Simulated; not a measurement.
# SnO: N on a O site, part 2 of 3

Aim: put N on a O site into a supercell of SnO (Pmn2_1 host), relax it, and see where its spin, its levels and any extra charge sit.

DFT PBE, scalar-relativistic, plane waves, PAW.

## Step 4: The neutral defect

File input.yaml:

```yaml
crystal:
  lattice:
    - [-6.71001, 0.0, -8.44394]
    - [-6.71001, 0.0, 8.44394]
    - [6.71001, 11.348208, 0.0]
  atoms:
    - { symbol: Sn, position: [0.9270751339, 0.1849024832, 0.1127929395] }
    - { symbol: Sn, position: [0.929393188, 0.6829902626, 0.6110087431] }
    - { symbol: Sn, position: [0.4315891961, 0.1847879343, 0.1170490979] }
    - { symbol: Sn, position: [0.9308669231, 0.1860544083, 0.6197583176] }
    - { symbol: Sn, position: [0.6751384888, 0.4367007382, 0.6117255069] }
    - { symbol: Sn, position: [0.4351230883, 0.6899249976, 0.619641188] }
    - { symbol: Sn, position: [0.9314649897, 0.6846944768, 0.1171454061] }
    - { symbol: Sn, position: [0.6796986116, 0.9360145358, 0.1149822731] }
    - { symbol: Sn, position: [0.4244015014, 0.1883357469, 0.6114615094] }
    - { symbol: Sn, position: [0.1787594756, 0.435574283, 0.6130526808], spin: 0.2 }
    - { symbol: Sn, position: [0.683011518, 0.4338748934, 0.1177579534] }
    - { symbol: Sn, position: [0.4293012251, 0.6861757931, 0.1162576335] }
    - { symbol: Sn, position: [0.1803946671, 0.9346086128, 0.1157739051] }
    - { symbol: Sn, position: [0.6828277205, 0.9369840491, 0.6184776768] }
    - { symbol: Sn, position: [0.1782234178, 0.4345580659, 0.115090976] }
    - { symbol: Sn, position: [0.1763497873, 0.9379175596, 0.6116625876] }
    - { symbol: Sn, position: [0.0582683009, 0.0792828962, 0.3866798687] }
    - { symbol: Sn, position: [0.0645486792, 0.5688126037, 0.8840846053] }
    - { symbol: Sn, position: [0.5669097844, 0.0695376362, 0.3852772996] }
    - { symbol: Sn, position: [0.0653411637, 0.0686517355, 0.8844881798] }
    - { symbol: Sn, position: [0.8125624208, 0.3199383319, 0.8830462198] }
    - { symbol: Sn, position: [0.5651002425, 0.5696870599, 0.8860694581] }
    - { symbol: Sn, position: [0.0700763079, 0.5650271039, 0.3844353702], spin: 0.2 }
    - { symbol: Sn, position: [0.8128181359, 0.8235805484, 0.3855099257] }
    - { symbol: Sn, position: [0.5622750663, 0.0696465656, 0.8829262955] }
    - { symbol: Sn, position: [0.3155713364, 0.3202065397, 0.8860890537] }
    - { symbol: Sn, position: [0.8205151336, 0.3157805012, 0.3843918726], spin: 0.2 }
    - { symbol: Sn, position: [0.5634268128, 0.5740071841, 0.3855505724] }
    - { symbol: Sn, position: [0.3169917156, 0.8196794133, 0.3853106094] }
    - { symbol: Sn, position: [0.8150435113, 0.8183014883, 0.8844713038] }
    - { symbol: Sn, position: [0.3090543002, 0.3295015864, 0.3868046827] }
    - { symbol: Sn, position: [0.3144879189, 0.8185800715, 0.8839942444] }
    - { symbol: "N", position: [0.0421603858, 0.4046326788, 0.4456097637], spin: 0.13 }
    - { symbol: O, position: [0.039895164, 0.9066844664, 0.9473942273] }
    - { symbol: O, position: [0.5341167375, 0.4100655062, 0.4447588198] }
    - { symbol: O, position: [0.0380360823, 0.4071829342, 0.9466531109] }
    - { symbol: O, position: [0.7895272016, 0.6576453886, 0.9487035529] }
    - { symbol: O, position: [0.5386233836, 0.90776028, 0.9465432818] }
    - { symbol: O, position: [0.0360629827, 0.912205875, 0.4447702995] }
    - { symbol: O, position: [0.7915414617, 0.1550165053, 0.4501008877] }
    - { symbol: O, position: [0.5402477607, 0.4094131673, 0.9504903111] }
    - { symbol: O, position: [0.2888757226, 0.6577262635, 0.9474636066] }
    - { symbol: O, position: [0.7875748278, 0.6589908578, 0.4450642889] }
    - { symbol: O, position: [0.5427116275, 0.9088102582, 0.450241869] }
    - { symbol: O, position: [0.2822461355, 0.1628125585, 0.4439560827] }
    - { symbol: O, position: [0.7868789322, 0.1556676779, 0.943395604] }
    - { symbol: O, position: [0.2965222954, 0.6598531636, 0.4500587377] }
    - { symbol: O, position: [0.2901902834, 0.1583346992, 0.9486704416] }
    - { symbol: O, position: [0.84096039, 0.9598051705, 0.0517605889] }
    - { symbol: O, position: [0.8350383735, 0.4595420854, 0.5482190535] }
    - { symbol: O, position: [0.3420702187, 0.9597089681, 0.0523287601] }
    - { symbol: O, position: [0.8461823098, 0.9607208632, 0.5574427025] }
    - { symbol: O, position: [0.587384047, 0.2124419428, 0.5497977817] }
    - { symbol: O, position: [0.3518997971, 0.4663724784, 0.5617931148] }
    - { symbol: O, position: [0.8421020231, 0.4595770378, 0.0526207357] }
    - { symbol: O, position: [0.5915221307, 0.7116559929, 0.053335869] }
    - { symbol: O, position: [0.3387776516, 0.9637421137, 0.5498948829] }
    - { symbol: O, position: [0.0965610148, 0.2112735299, 0.5617911004] }
    - { symbol: O, position: [0.5921301232, 0.2095981042, 0.0525029215] }
    - { symbol: O, position: [0.3408697157, 0.4610054872, 0.0533870204] }
    - { symbol: O, position: [0.0918354788, 0.7094981096, 0.0524724899] }
    - { symbol: O, position: [0.5982416792, 0.7126616745, 0.5574729125] }
    - { symbol: O, position: [0.091157386, 0.2100128306, 0.0517859353] }
    - { symbol: O, position: [0.0900039293, 0.7145688257, 0.5481457848] }
magnetization:
  spin_polarized: true
basis:
  ecutwfc: 420
  fft_grid_basis: typed
kpoints:
  mp_grid: { grid: [1, 1, 1] }
hamiltonian:
  xc: pbe
  pseudopotentials: { kind: paw }
scf:
  occupations: { method: gaussian, width: 0.05 }
output:
  forces: true
  stress: false
  eigenvalues: true
  bader: true
  write_density: true
  volumetric_format: npy
  populations: true
```

On the command line:

```
$ dft run input.yaml --threads 8 --pin off --max-ram 16384MiB --backend cpu --events-out ev --progress --plain --runs-dir out
```

What it wrote:

```text
Warning: RAYON_NUM_THREADS=8 ignored (pool sized by the plan → 8); use --threads N
Engine: dft, aarch64-unknown-linux-gnu
Pseudopotentials: kind: paw
Pseudopotential: Sn, paw, valence charge 14, recommended cutoff 420 eV (normal), Sn.paw
Pseudopotential: N, paw, valence charge 5, recommended cutoff 420 eV (normal), N.paw
Pseudopotential: O, paw, valence charge 6, recommended cutoff 420 eV (normal), O.paw
Functional definition: PBE
  parameter kappa = 0.804
  parameter beta = 0.06672455060314922
  exchange = pbe_x(kappa = kappa, mu = beta*pi^2/3)
  correlation = pbe_c(beta = beta)
Crystal: 64 atoms, lattice volume = 1285.954 Å³
Basis set: ecut = 420 eV, 25067 PW (Γ), exchange–correlation on 150×150×180 points (8 copies of the dense FFT grid, shifted against one another)
Bands: 384, of which v1, the nominal top of the filled ones, is band 320 counted from 1 (319 counted from 0)
Symmetry: 1 space group operations
Space group: P1 (ITA 1), of the structure as read, at distance tolerance 1.1e-4 Å
Magnetic group: BNS 1.1 (UNI 1), of the structure as read, at distance tolerance 1.1e-4 Å
k-points: 1
Non-local potential: Sn, projectors of the file, l = 0: 2, l = 1: 2, l = 2: 2, l = 3: 2
Non-local potential: N, projectors of the file, l = 0: 2, l = 1: 2, l = 2: 1
Non-local potential: O, projectors of the file, l = 0: 2, l = 1: 2, l = 2: 1
PAW form: soft (Blöchl's): semilocal exchange-correlation on the pseudo side does not see the compensation charge
PAW one-centre angular grid: Sn, 590 points (default); XC on 64 Gauss nodes
PAW one-centre angular grid: N, 110 points (default); XC on 64 Gauss nodes
PAW one-centre angular grid: O, 110 points (default); XC on 64 Gauss nodes
Initial density: superposition of atomic densities (chi_scale 0.1, normalization cell, long waves kept (reshape's long-wave potential 0.46 eV rms))
Starting moments: Σ|m| = 0.73 μB on 4 of 64 sites
Initial wavefunctions: pseudopotential atomic-orbital guess
Functional: x = pbe(κ = 0.804, μ = 0.2195149727645171), c = pbe(β = 0.06672455060314922)
SCF iter   1: F=—  HF=-210760.092506 eV  |F-HF|=—  |Δ(HF+E_count)|=         —  Δρ=2.82e-2 (↑2.67e-2 ↓2.82e-2)  dr2=6.31e1  dr2_m=8.74e-2  M=0.022 μB ∫|m|=0.067 μB  β_m=0.30  ethr=3.10e-3  ⟨swp⟩=6.0  Hψ=2890  notcnv=0
preconditioner: auto → Kerker (q_TF=auto, 2.428 Å⁻¹)  [metal: Δε(μ)=0.002 eV  Ē_g=17.990 eV  σ=0.050 eV  W_gap=0.02  n_scr=318 (ndim 8)  ℏωp=26.2 eV  f_vac=0.000  D(μ)=22.56/eV (n_scr^D=112)]
spin=Collinear: Kerker preconditioning applied to the charge; magnetization (m = ρ↑ − ρ↓) channel mixes plain (no charge-response kernel on spin).
SCF iter   2: F=—  HF=-210752.937805 eV  |F-HF|=—  |Δ(HF+E_count)|=    7.15e0  Δρ=1.80e-2 (↑1.71e-2 ↓1.80e-2)  dr2=3.23e1  dr2_m=4.29e-2  M=0.027 μB ∫|m|=0.060 μB  β_m=0.30  ethr=3.10e-3  ⟨swp⟩=2.0  Hψ=1154  notcnv=0  defer=116
SCF iter   3: F=—  HF=-210747.461302 eV  |F-HF|=—  |Δ(HF+E_count)|=    5.48e0  Δρ=8.92e-3 (↑8.92e-3 ↓8.86e-3)  dr2=8.21e0  dr2_m=2.08e-2  M=0.085 μB ∫|m|=0.102 μB  β_m=0.30  ethr=3.10e-3  ⟨swp⟩=4.0  Hψ=1476  notcnv=0  defer=116
[... 22 lines left out ...]
spin-set hold released at iteration 24 (site moments' squared step at or under half its running peak, from the soft ceiling on): the magnetisation degrees of freedom join the quasi-Newton model from the next iteration; the mixer history was flushed
[... 2 lines left out ...]
spin=Collinear: Resta preconditioning applied to the charge; magnetization (m = ρ↑ − ρ↓) channel mixes plain (no charge-response kernel on spin).
[... 5 lines left out ...]
SCF iter  31: F=—  HF=-210745.378654 eV  |F-HF|=—  |Δ(HF+E_count)|=   7.48e-8  Δρ=2.10e-6 (↑1.71e-6 ↓2.10e-6)  dr2=1.31e-7  dr2_m=1.38e-8  M=0.868 μB ∫|m|=1.012 μB  β_m=0.63  ethr=1.56e-11  ⟨swp⟩=13.0  Hψ=4137  notcnv=0
SCF iter  32: F=—  HF=-210745.378654 eV  |F-HF|=—  |Δ(HF+E_count)|=   3.70e-9  Δρ=6.38e-7 (↑4.41e-7 ↓6.38e-7)  dr2=5.23e-9  dr2_m=2.68e-9  M=0.869 μB ∫|m|=1.012 μB  β_m=0.72  ethr=1.56e-11  ⟨swp⟩=4.0  Hψ=1898  notcnv=0
[... 117 lines left out ...]
    19     Sn     13.1592     0.0037
    20     Sn     13.1628     0.0020
    21     Sn     13.1483     0.0169
    22     Sn     13.2163     0.0344
    23     Sn     13.1570     0.0046
    24     Sn     13.1627     0.0020
    25     Sn     13.1484     0.0166
    26     Sn     13.2166     0.0336
    27     Sn     13.1569     0.0045
    28     Sn     13.1605     0.0017
    29     Sn     13.1593     0.0036
    30     Sn     13.1574     0.0118
    31     Sn     13.1553     0.0146
    32      N      5.8672     0.1561
    33      O      6.7656     0.0040
    34      O      6.7620     0.0119
    35      O      6.7650     0.0102
    36      O      6.7658     0.0113
    37      O      6.7650     0.0102
    38      O      6.7620     0.0119
    39      O      6.7650     0.0089
    40      O      6.7633     0.0156
    41      O      6.7662     0.0041
    42      O      6.7640     0.0074
    43      O      6.7687     0.0034
    44      O      6.7645     0.0078
    45      O      6.7668     0.0018
    46      O      6.7650     0.0090
    47      O      6.7658     0.0111
    48      O      6.7656     0.0055
    49      O      6.7613     0.0269
    50      O      6.7636     0.0124
    51      O      6.7640     0.0059
    52      O      6.7661     0.0052
    53      O      6.7602     0.0210
    54      O      6.7651     0.0038
    55      O      6.7648     0.0126
    56      O      6.7661     0.0053
    57      O      6.7602     0.0210
    58      O      6.7651     0.0039
    59      O      6.7648     0.0126
    60      O      6.7636     0.0122
    61      O      6.7641     0.0059
    62      O      6.7656     0.0055
    63      O      6.7613     0.0272
  spilling = 0.003559 (of n_electrons = 639.000000)
--- Bader charges: 64 sites ---
  site symbol  charge [e]  shift [e]    m [muB]
     0     Sn      1.2570     0.0040     0.0012
     1     Sn      1.2697     0.0044     0.0135
     2     Sn      1.2600     0.0040     0.0082
     3     Sn      1.2506     0.0043     0.0025
     4     Sn      1.2684     0.0045     0.0152
     5     Sn      1.2507     0.0043     0.0025
     6     Sn      1.2600     0.0040     0.0083
     7     Sn      1.2667     0.0042     0.0138
     8     Sn      1.2615     0.0041     0.0022
     9     Sn      1.2410     0.0050     0.0955
    10     Sn      1.2613     0.0041     0.0137
    11     Sn      1.2554     0.0041     0.0018
    12     Sn      1.2602     0.0042     0.0061
    13     Sn      1.2537     0.0043     0.0030
    14     Sn      1.2668     0.0042     0.0139
    15     Sn      1.2687     0.0045     0.0154
    16     Sn      1.2620     0.0041     0.0119
    17     Sn      1.2623     0.0042     0.0146
    18     Sn      1.2571     0.0042     0.0025
    19     Sn      1.2581     0.0041     0.0043
    20     Sn      1.2551     0.0041     0.0023
    21     Sn      1.2693     0.0042     0.0159
    22     Sn      1.2064     0.0047     0.0364
    23     Sn      1.2611     0.0043     0.0050
    24     Sn      1.2552     0.0041     0.0023
    25     Sn      1.2691     0.0042     0.0156
    26     Sn      1.2062     0.0047     0.0357
    27     Sn      1.2613     0.0043     0.0049
    28     Sn      1.2573     0.0042     0.0025
    29     Sn      1.2579     0.0041     0.0043
    30     Sn      1.2622     0.0041     0.0121
    31     Sn      1.2625     0.0042     0.0150
    32      N     -1.4381     0.0071     0.1499
    33      O     -1.2530     0.0041     0.0043
    34      O     -1.2462     0.0043     0.0117
    35      O     -1.2510     0.0042     0.0106
    36      O     -1.2521     0.0040     0.0113
    37      O     -1.2511     0.0042     0.0106
    38      O     -1.2460     0.0043     0.0118
    39      O     -1.2534     0.0041     0.0090
    40      O     -1.2490     0.0040     0.0154
    41      O     -1.2545     0.0042     0.0047
    42      O     -1.2494     0.0043     0.0078
    43      O     -1.2572     0.0041     0.0034
    44      O     -1.2498     0.0041     0.0078
    45      O     -1.2547     0.0041     0.0019
    46      O     -1.2535     0.0041     0.0092
    47      O     -1.2521     0.0040     0.0111
    48      O     -1.2528     0.0042     0.0055
    49      O     -1.2450     0.0041     0.0261
    50      O     -1.2499     0.0041     0.0122
    51      O     -1.2511     0.0042     0.0059
    52      O     -1.2532     0.0042     0.0053
    53      O     -1.2459     0.0041     0.0211
    54      O     -1.2535     0.0042     0.0041
    55      O     -1.2506     0.0042     0.0128
    56      O     -1.2532     0.0042     0.0054
    57      O     -1.2457     0.0041     0.0211
    58      O     -1.2534     0.0042     0.0041
    59      O     -1.2505     0.0042     0.0128
    60      O     -1.2500     0.0041     0.0121
    61      O     -1.2512     0.0042     0.0059
    62      O     -1.2528     0.0042     0.0055
    63      O     -1.2450     0.0041     0.0264
  estimated error of the sums over rays = 3.7e-4 e
```

Wall time 3.3 min (8 threads of Arm Neoverse N1, shared host); peak memory 2.9 GiB.

Spin density, up less down.

Spin density, up less down in a lattice plane of the grid's cell (edges 10.79 and 10.79 Å, at 0.444 of the third edge), which holds N and O.

Ten even steps from ' ' (-2.15 × 10⁻³ e/Å³) to '@' (134.82 × 10⁻³ e/Å³):
```
                                                
  ..                                            
                                                
                                                
                                                
                                                
              ..                                
                                                
                                                
                                                
  ..                                            
..@@..                    ..                    
                                                
                                                
                                                
                                                
                                      ..        
                                                
                                                
                                                
```
Columns run along the first of these edges and rows up along the second, over one cell in 24 and 20 even steps from the bottom left corner. Atoms in the plane (fractional): N at (0.04, 0.40), O at (0.53, 0.41), O at (0.04, 0.91), O at (0.79, 0.16), O at (0.79, 0.66), O at (0.54, 0.91), O at (0.28, 0.16), O at (0.30, 0.66).

**What does the spin density show?**

The supercell carries 0.9 μB. The unpaired spin is partly localised: about 45 % lies on the atoms within 3.2 Å of the site, which are 10 % of all atoms; the largest shares are on the N atom at the site (15 %) and one Sn atom 2.1 Å from the site (10 %).

Density of the defect cell less that of the perfect one in a lattice plane of the grid's cell (edges 10.79 and 10.79 Å, at 0.444 of the third edge), which holds N and O.

Ten even steps from ' ' (-3.68 e/Å³) to '@' (0.90 e/Å³):
```
@@@@%%##%%%%%%%%%%%%%%######%%%%%%%%%%%%%%%%%%%%
%%##**##%%%%%%%%%%%%%%######%%%%%%%%%%%%%%%%%%%%
##**####%%%%%%##%%%%%%%%##%%%%%%%%%%%%%%%%%%%%##
####%%%%%%%%%%%%%%%%%%%%%%%%%%%%%%%%%%%%####%%%%
%%%%%%%%%%%%##%%%%%%%%%%%%%%%%%%%%%%%%%%%%%%%%%%
%%%%%%%%%%######%%%%%%%%%%%%%%%%%%%%%%%%%%%%%%%%
%%######%%##**##@@%%%%%%%%%%%%%%%%%%%%######%%%%
######%%%%####%%%%%%%%%%%%%%%%%%%%%%######%%%%%%
%%%%%%%%%%%%%%%%%%%%%%%%%%%%####%%%%%%%%%%%%%%%%
%%%%%%%%%%%%%%%%%%%%%%%%%%%%%%%%%%%%%%%%%%%%%%%%
##++##%%%%%%%%%%%%%%%%%%@@@@####%%%%%%%%%%%%%%%%
==  ##%%%%%%%%%%%%%%%%%%@@##**##%%%%%%######%%##
####%%%%%%%%%%%%%%####%%########%%%%######%%%%%%
%%%%%%%%%%%%%%%%######%%####%%%%%%%%####%%%%%%%%
%%%%%%%%%%%%%%%%%%##%%%%%%%%%%%%%%%%####%%%%%%%%
%%%%%%%%%%%%@@@@####%%%%%%%%%%%%%%####**##%%%%%%
%%%%%%%%%%%%@@****##%%%%%%%%%%%%%%####%%%%%%%%%%
%%%%%%########**####%%%%%%##%%%%%%%%%%%%%%%%%%%%
%%%%##############%%%%%%%%%%%%%%%%%%%%%%%%%%%%%%
%%%%%%%%%%%%%%%%%%%%%%%%%%%%%%%%%%%%%%%%%%%%%%%%
```
Columns run along the first of these edges and rows up along the second, over one cell in 24 and 20 even steps from the bottom left corner. Atoms in the plane (fractional): N at (0.04, 0.40), O at (0.53, 0.41), O at (0.04, 0.91), O at (0.79, 0.16), O at (0.79, 0.66), O at (0.54, 0.91), O at (0.28, 0.16), O at (0.30, 0.66).

(Part 2 of 3 ends here.)
